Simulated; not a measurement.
**CuAu: lattice vibrations and screening**

Aim: for CuAu, find the equilibrium cell, tighten the relaxation for response calculations, compute the phonons at Γ and, if it has a gap, its response to an electric field and read the electric field gradients at the nuclei.

Program: an electronic-structure code. Level of theory: DFT PBEsol, scalar-relativistic, plane waves, PAW. These are calculated values, not measurements.

**1. Starting point**

Symmetry: P4/mmm, No. 123, tetragonal system. Conventional cell: a = 2.811 Å, b = 2.811 Å, c = 3.685 Å, α = 90.00°, β = 90.00°, γ = 90.00°. Around Cu (site symmetry 4/mmm) lie 8 Au at 2.71 Å and 4 Cu at 2.81 Å. Around Au (site symmetry 4/mmm) lie 8 Cu at 2.71 Å and 4 Au at 2.81 Å.

Structure file:

```
CELL_PARAMETERS angstrom
2.81075 0.00000 0.00000
0.00000 2.81075 0.00000
0.00000 0.00000 3.68500
ATOMIC_POSITIONS crystal
Cu 0.50000 0.50000 0.50000
Au 0.00000 0.00000 0.00000
```

Source of the structure: the Crystallography Open Database.

**2. Probe: one point at the start**

input.yaml

```yaml
crystal:
  lattice:
    - [2.8107494552, 0.0, 0.0]
    - [0.0, 2.8107494552, 0.0]
    - [0.0, 0.0, 3.685]
  atoms:
    - { symbol: Cu, position: [0.5, 0.5, 0.5] }
    - { symbol: Au, position: [0.0, 0.0, 0.0] }
basis:
  ecutwfc: 420
kpoints:
  mp_grid: { grid: [6, 6, 6] }
hamiltonian:
  xc: pbesol
scf:
  occupations: { method: gaussian, width: 0.1 }
output:
  forces: true
  stress: true
  eigenvalues: true
```

Started as:

```
$ dft run input.yaml --threads 1 --pin off --max-ram 2560MiB --backend cpu --events-out ev --progress --plain --runs-dir out
```

Log, shortened:

```text
Warning: RAYON_NUM_THREADS=1 ignored (pool sized by the plan → 1); use --threads N
[...]
Pseudopotentials: kind: paw
Pseudopotential: Cu, paw, valence charge 19, recommended cutoff 420 eV (normal), Cu.paw
Pseudopotential: Au, paw, valence charge 19, recommended cutoff 420 eV (normal), Au.paw
Functional definition: PBEsol
[...]
Crystal: 2 atoms, lattice volume = 29.113 Å³
Basis set: ecut = 420 eV, 553 PW (Γ), exchange–correlation on 40×40×50 points (8 copies of the dense FFT grid, shifted against one another)
Bands: 23, of which v1, the nominal top of the filled ones, is band 19 counted from 1 (18 counted from 0)
Symmetry: 16 space group operations
Space group: P4/mmm (ITA 123), of the structure as read, at distance tolerance 3.1e-5 Å
[...]
SCF iter   7: F=-19595.928012 eV  HF=-19595.928012 eV  |F-HF|=7.57e-9  |Δ(HF+E_count)|=   9.86e-9  Δρ=8.18e-6  dr2=2.14e-8  ethr=2.63e-10  ⟨swp⟩=4.6  Hψ=3219  notcnv=0
[...]
SCF converged after 7 iterations
Free energy (F): -19595.928012 eV
[...]
E sigma→0 (E₀):  -19595.925445 eV
Entropy (-TS):   -0.005136 eV (-2.568 meV/atom)
Fermi energy:    18.829606 eV
[...]
--- Forces (eV/Å), atoms counted from 1 ---
  atom   1  Cu     0.00000000    -0.00000000    -0.00000000
  atom   2  Au    -0.00000000     0.00000000     0.00000000
[...]
--- Stress (GPa, compression-positive) ---
       -2.203214      -0.000000      -0.000000
       -0.000000      -2.203214      -0.000000
       -0.000000      -0.000000      -5.245701
  P = ⅓ Tr σ = -3.2174 GPa (-32.174 kbar)
--- Band table (eV; the first three rows and the last of 40) ---
[... band rows left out ...]
[...]
```

Wall time 3 s (1 thread of Arm Neoverse N1, shared host); peak memory 0.3 GiB.

Read-out: pressure -3.2 GPa, largest force 0.00 eV/Å, gap on this mesh none (metal). By this gap the next run takes a mesh of 14×14×12.

(Part 1 of 4 ends here.)
